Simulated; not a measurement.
# Pb: energies, forces and stress near the listed structure, part 2 of 2

Aim: see how energy, forces, stress and gap of Pb answer to further strains and shifts, distortions that keep the symmetry, other functionals. Nothing is relaxed unless a step says so.

DFT PBE, scalar-relativistic, plane waves, PAW. Earlier steps stand in the parts before.

**6. A change within the space group**

The change: strain xx, yy, zz, yz, xz, xy = +2.3, +2.3, -0.7, +0.0, +0.0, +0.0 %.

Input file input.yaml:

```yaml
crystal:
  lattice:
    - [3.6048979087, 0.0, 0.0]
    - [-1.8024489543, 3.121933167, 0.0]
    - [0.0, 0.0, 11.4130508311]
  atoms:
    - { symbol: Pb, position: [0.0, 0.0, 0.0] }
    - { symbol: Pb, position: [0.33333333, 0.66666667, 0.25] }
    - { symbol: Pb, position: [0.0, 0.0, 0.5] }
    - { symbol: Pb, position: [0.66666667, 0.33333333, 0.75] }
basis:
  ecutwfc: 420
kpoints:
  mp_grid: { grid: [15, 15, 4] }
hamiltonian:
  xc: pbe
scf:
  occupations: { method: gaussian, width: 0.1 }
output:
  forces: true
  stress: true
  eigenvalues: true
```

The program printed, cut to the lines that bear on the results:

```text
Warning: RAYON_NUM_THREADS=1 ignored (pool sized by the plan → 1); use --threads N
[...]
Pseudopotentials: kind: paw
Pseudopotential: Pb, paw, valence charge 14, recommended cutoff 420 eV (normal), Pb.paw
Functional definition: PBE
[...]
Crystal: 4 atoms, lattice volume = 128.445 Å³
Basis set: ecut = 420 eV, 2475 PW (Γ), exchange–correlation on 50×50×160 points (8 copies of the dense FFT grid, shifted against one another)
Bands: 34, of which v1, the nominal top of the filled ones, is band 28 counted from 1 (27 counted from 0)
Symmetry: 24 space group operations
Space group: P63/mmc (ITA 194), of the structure as read, at distance tolerance 5.0e-5 Å
k-points: 81 of 900
[...]
SCF iter   1: F=—  HF=-47625.632829 eV  |F-HF|=—  |Δ(HF+E_count)|=         —  Δρ=7.14e-4  dr2=1.47e-3  ethr=1.77e-3  ⟨swp⟩=8.0  Hψ=13710  notcnv=0
[...]
SCF iter   6: F=-47625.632576 eV  HF=-47625.632576 eV  |F-HF|=3.29e-8  |Δ(HF+E_count)|=   6.10e-8  Δρ=7.20e-6  dr2=6.93e-8  ethr=1.79e-10  ⟨swp⟩=7.8  Hψ=12331  notcnv=0
[...]
SCF converged after 6 iterations
Free energy (F): -47625.632576 eV
[...]
E sigma→0 (E₀):  -47625.627348 eV
Entropy (-TS):   -0.010456 eV (-2.614 meV/atom)
Fermi energy:    10.125629 eV
[...]
--- Forces (eV/Å), atoms counted from 1 ---
  atom   1  Pb    -0.00000000     0.00000000    -0.00000000
  atom   2  Pb     0.00000000    -0.00000000     0.00000000
  atom   3  Pb    -0.00000000    -0.00000000     0.00000000
  atom   4  Pb     0.00000000     0.00000000    -0.00000000
[...]
--- Stress (GPa, compression-positive) ---
       -0.662886      -0.000000      -0.000000
       -0.000000      -0.662886      -0.000000
       -0.000000      -0.000000       0.957477
  P = ⅓ Tr σ = -0.1228 GPa (-1.228 kbar)
--- Band table (eV; the first three rows and the last of 81) ---
[...]
```

It took 8.2 s on 1 thread of an x86-64 CPU, shared host; peak memory 0.55 GiB.

**7. A distortion of lower symmetry**

What differs from the listed cell: strain xx, yy, zz, yz, xz, xy = +3.8, +2.3, +3.7, +0.0, +0.0, -0.4 %; atoms moved by 0.25 Å root mean square, at most 0.29 Å.

Input file input.yaml:

```yaml
crystal:
  lattice:
    - [3.6588207106, -0.013216373, 0.0]
    - [-1.8408560701, 3.1278088277, 0.0]
    - [0.0, 0.0, 11.9213704239]
  atoms:
    - { symbol: Pb, position: [-0.0784021083, -0.0140688289, 0.0122367824] }
    - { symbol: Pb, position: [0.2901027631, 0.6297520698, 0.2377632176] }
    - { symbol: Pb, position: [0.0784021083, 0.0140688289, 0.5122367824] }
    - { symbol: Pb, position: [0.7098972369, 0.3702479302, 0.7377632176] }
basis:
  ecutwfc: 420
kpoints:
  mp_grid: { grid: [12, 12, 4] }
hamiltonian:
  xc: pbe
scf:
  occupations: { method: gaussian, width: 0.1 }
output:
  forces: true
  stress: true
  eigenvalues: true
```

The program printed, cut to the lines that bear on the results:

```text
Warning: RAYON_NUM_THREADS=1 ignored (pool sized by the plan → 1); use --threads N
[...]
[... 3 set-up lines as earlier in the session ...]
[...]
Crystal: 4 atoms, lattice volume = 136.139 Å³
Basis set: ecut = 420 eV, 2621 PW (Γ), exchange–correlation on 50×50×160 points (8 copies of the dense FFT grid, shifted against one another)
Bands: 34, of which v1, the nominal top of the filled ones, is band 28 counted from 1 (27 counted from 0)
Symmetry: 2 space group operations
Space group: P21 (ITA 4), of the structure as read, at distance tolerance 5.1e-5 Å
k-points: 222 of 576 (time reversal used)
[...]
SCF iter   1: F=—  HF=-47625.473534 eV  |F-HF|=—  |Δ(HF+E_count)|=         —  Δρ=7.92e-4  dr2=1.91e-3  ethr=1.77e-3  ⟨swp⟩=8.4  Hψ=38198  notcnv=0
[...]
SCF iter   7: F=-47625.473764 eV  HF=-47625.473764 eV  |F-HF|=1.75e-10  |Δ(HF+E_count)|=   2.37e-8  Δρ=2.03e-6  dr2=1.11e-8  ethr=1.79e-10  ⟨swp⟩=8.1  Hψ=31957  notcnv=0
[...]
SCF converged after 7 iterations
Free energy (F): -47625.473764 eV
[...]
E sigma→0 (E₀):  -47625.467542 eV
Entropy (-TS):   -0.012443 eV (-3.111 meV/atom)
Fermi energy:    9.348664 eV
[...]
--- Forces (eV/Å), atoms counted from 1 ---
  atom   1  Pb     0.07193173    -0.02733510    -0.31518726
  atom   2  Pb    -0.05659331     0.04119631     0.31518600
  atom   3  Pb    -0.07193173     0.02733510    -0.31518726
  atom   4  Pb     0.05659331    -0.04119631     0.31518600
[...]
--- Stress (GPa, compression-positive) ---
       -1.530601       0.115392      -0.000000
        0.115392      -1.044280      -0.000000
       -0.000000      -0.000000      -0.789969
  P = ⅓ Tr σ = -1.1216 GPa (-11.216 kbar)
--- Band table (eV; the first three rows and the last of 222) ---
[...]
```

It took 37 s on 1 thread of an x86-64 CPU, shared host; peak memory 0.91 GiB.

**8. A change within a subgroup**

Against the listed cell: strain xx, yy, zz, yz, xz, xy = +0.1, +0.1, +1.6, +0.0, +0.0, +0.0 %; atoms moved by 0.06 Å root mean square, at most 0.06 Å.

Input file input.yaml:

```yaml
crystal:
  lattice:
    - [3.526692224, 0.0, 0.0]
    - [-1.7633461119, 3.0542050573, 0.0]
    - [0.0, 0.0, 11.6752572967]
  atoms:
    - { symbol: Pb, position: [0.0, 0.0, 0.0052195509] }
    - { symbol: Pb, position: [0.33333333, 0.66666667, 0.2447804491] }
    - { symbol: Pb, position: [0.0, 0.0, 0.5052195509] }
    - { symbol: Pb, position: [0.66666667, 0.33333333, 0.7447804491] }
basis:
  ecutwfc: 420
kpoints:
  mp_grid: { grid: [15, 15, 4] }
hamiltonian:
  xc: pbe
scf:
  occupations: { method: gaussian, width: 0.1 }
output:
  forces: true
  stress: true
  eigenvalues: true
```

The program printed, cut to the lines that bear on the results:

```text
Warning: RAYON_NUM_THREADS=1 ignored (pool sized by the plan → 1); use --threads N
[...]
[... 3 set-up lines as earlier in the session ...]
[...]
Crystal: 4 atoms, lattice volume = 125.757 Å³
Basis set: ecut = 420 eV, 2433 PW (Γ), exchange–correlation on 48×48×160 points (8 copies of the dense FFT grid, shifted against one another)
Bands: 34, of which v1, the nominal top of the filled ones, is band 28 counted from 1 (27 counted from 0)
[... 1 set-up line as earlier in the session ...]
Space group: P63mc (ITA 186), of the structure as read, at distance tolerance 5.0e-5 Å
k-points: 81 of 900 (time reversal used)
[...]
SCF iter   1: F=—  HF=-47625.617389 eV  |F-HF|=—  |Δ(HF+E_count)|=         —  Δρ=7.43e-4  dr2=1.84e-3  ethr=1.77e-3  ⟨swp⟩=8.2  Hψ=13923  notcnv=0
[...]
SCF iter   7: F=-47625.617398 eV  HF=-47625.617398 eV  |F-HF|=2.23e-9  |Δ(HF+E_count)|=   2.44e-8  Δρ=1.47e-6  dr2=7.26e-9  ethr=1.79e-10  ⟨swp⟩=4.5  Hψ=8303  notcnv=0
[...]
SCF converged after 7 iterations
Free energy (F): -47625.617398 eV
[...]
E sigma→0 (E₀):  -47625.613099 eV
Entropy (-TS):   -0.008598 eV (-2.150 meV/atom)
Fermi energy:    10.436938 eV
[...]
--- Forces (eV/Å), atoms counted from 1 ---
  atom   1  Pb     0.00000000    -0.00000000    -0.20123353
  atom   2  Pb    -0.00000000     0.00000000     0.20123381
  atom   3  Pb     0.00000000     0.00000000    -0.20123353
  atom   4  Pb     0.00000000    -0.00000000     0.20123381
[...]
--- Stress (GPa, compression-positive) ---
        1.027999       0.000000      -0.000000
        0.000000       1.027999      -0.000000
       -0.000000      -0.000000       0.493518
  P = ⅓ Tr σ = 0.8498 GPa (8.498 kbar)
--- Band table (eV; the first three rows and the last of 81) ---
[...]
```

Wall time 14 s (1 thread of an x86-64 CPU, shared host); peak memory 0.53 GiB.

**9. Functional and cell changed: PBEsol**

The change: strain xx, yy, zz, yz, xz, xy = +1.1, +1.1, +1.1, +0.0, +0.0, +0.0 %.

Input file input.yaml:

```yaml
crystal:
  lattice:
    - [3.5635923375, 0.0, 0.0]
    - [-1.7817961687, 3.086161493, 0.0]
    - [0.0, 0.0, 11.6231838513]
  atoms:
    - { symbol: Pb, position: [0.0, 0.0, 0.0] }
    - { symbol: Pb, position: [0.33333333, 0.66666667, 0.25] }
    - { symbol: Pb, position: [0.0, 0.0, 0.5] }
    - { symbol: Pb, position: [0.66666667, 0.33333333, 0.75] }
basis:
  ecutwfc: 420
kpoints:
  mp_grid: { grid: [15, 15, 4] }
hamiltonian:
  xc: pbesol
scf:
  occupations: { method: gaussian, width: 0.1 }
output:
  forces: true
  stress: true
  eigenvalues: true
  populations: true
```

The program printed, cut to the lines that bear on the results:

```text
Warning: RAYON_NUM_THREADS=1 ignored (pool sized by the plan → 1); use --threads N
[...]
[... 2 set-up lines as earlier in the session ...]
Functional definition: PBEsol
[...]
Crystal: 4 atoms, lattice volume = 127.830 Å³
Basis set: ecut = 420 eV, 2445 PW (Γ), exchange–correlation on 48×48×160 points (8 copies of the dense FFT grid, shifted against one another)
Bands: 34, of which v1, the nominal top of the filled ones, is band 28 counted from 1 (27 counted from 0)
[... 2 set-up lines as earlier in the session ...]
k-points: 81 of 900
[...]
SCF iter   1: F=—  HF=-47019.702777 eV  |F-HF|=—  |Δ(HF+E_count)|=         —  Δρ=1.99e-3  dr2=5.53e-3  ethr=1.77e-3  ⟨swp⟩=8.2  Hψ=13713  notcnv=0
[...]
SCF iter   6: F=-47019.701327 eV  HF=-47019.701327 eV  |F-HF|=7.67e-9  |Δ(HF+E_count)|=   5.82e-8  Δρ=4.27e-6  dr2=3.08e-8  ethr=1.79e-10  ⟨swp⟩=8.0  Hψ=13221  notcnv=0
[...]
SCF converged after 6 iterations
Free energy (F): -47019.701327 eV
[...]
E sigma→0 (E₀):  -47019.696733 eV
Entropy (-TS):   -0.009188 eV (-2.297 meV/atom)
Fermi energy:    10.003649 eV
[...]
--- Forces (eV/Å), atoms counted from 1 ---
  atom   1  Pb    -0.00000000    -0.00000000    -0.00000000
  atom   2  Pb    -0.00000000    -0.00000000     0.00000000
  atom   3  Pb     0.00000000    -0.00000000     0.00000000
  atom   4  Pb     0.00000000     0.00000000     0.00000000
[...]
--- Stress (GPa, compression-positive) ---
       -2.667669       0.000000       0.000000
        0.000000      -2.667669       0.000000
        0.000000       0.000000      -2.528639
  P = ⅓ Tr σ = -2.6213 GPa (-26.213 kbar)
--- Band table (eV; the first three rows and the last of 81) ---
[...]
--- Löwdin populations: 4 sites ---
  site symbol       q [e]
     0     Pb     13.9623
     1     Pb     13.9665
     2     Pb     13.9623
     3     Pb     13.9665
  spilling = 0.002544 (of n_electrons = 56.000000)
```

It took 9.8 s on 1 thread of an x86-64 CPU, shared host; peak memory 0.54 GiB.

By site:

```
atom  Löwdin electrons
 Pb1             13.96
 Pb2             13.97
 Pb3             13.96
 Pb4             13.97
```

**10. Summary of results**

What follows sums up all 2 parts.

```
step                                  case  energy (meV/atom)  pressure (GPa)  largest force (eV/Å)  gap on the mesh (eV)
   2            a change within a subgroup               +0.0             1.6                  0.81                  0.00
   3  a distortion that keeps the symmetry             +13.1*             7.3                  0.00                  0.00
   4  a distortion that keeps the symmetry             -65.4*            -2.9                  0.00                  0.00
   5            a change within a subgroup              -87.2            -1.5                  0.06                  0.00
   6       a change within the space group             -94.9*            -0.1                  0.00                  0.00
   7        a distortion of lower symmetry              -55.0            -1.1                  0.32                  0.00
   8            a change within a subgroup             -91.4*             0.8                  0.20                  0.00
   9   functional and cell changed: PBEsol                n/a            -2.6                  0.00                  0.00
```

Energies are counted from step 2, with the smearing taken to zero; a star marks another k mesh, which can shift energies by itself, so starred rows don't rank against the others. Other atoms or functionals have another zero of energy (n/a). A gap of 0.00 means none on the mesh at this level.

Among the distorted cells of the listed formula and level the largest force, 0.81 eV/Å, comes in step 2, shared by 4 atoms. The distorted cells of the listed formula and level show no gap on the mesh. Spin-orbit coupling is left out for Pb.
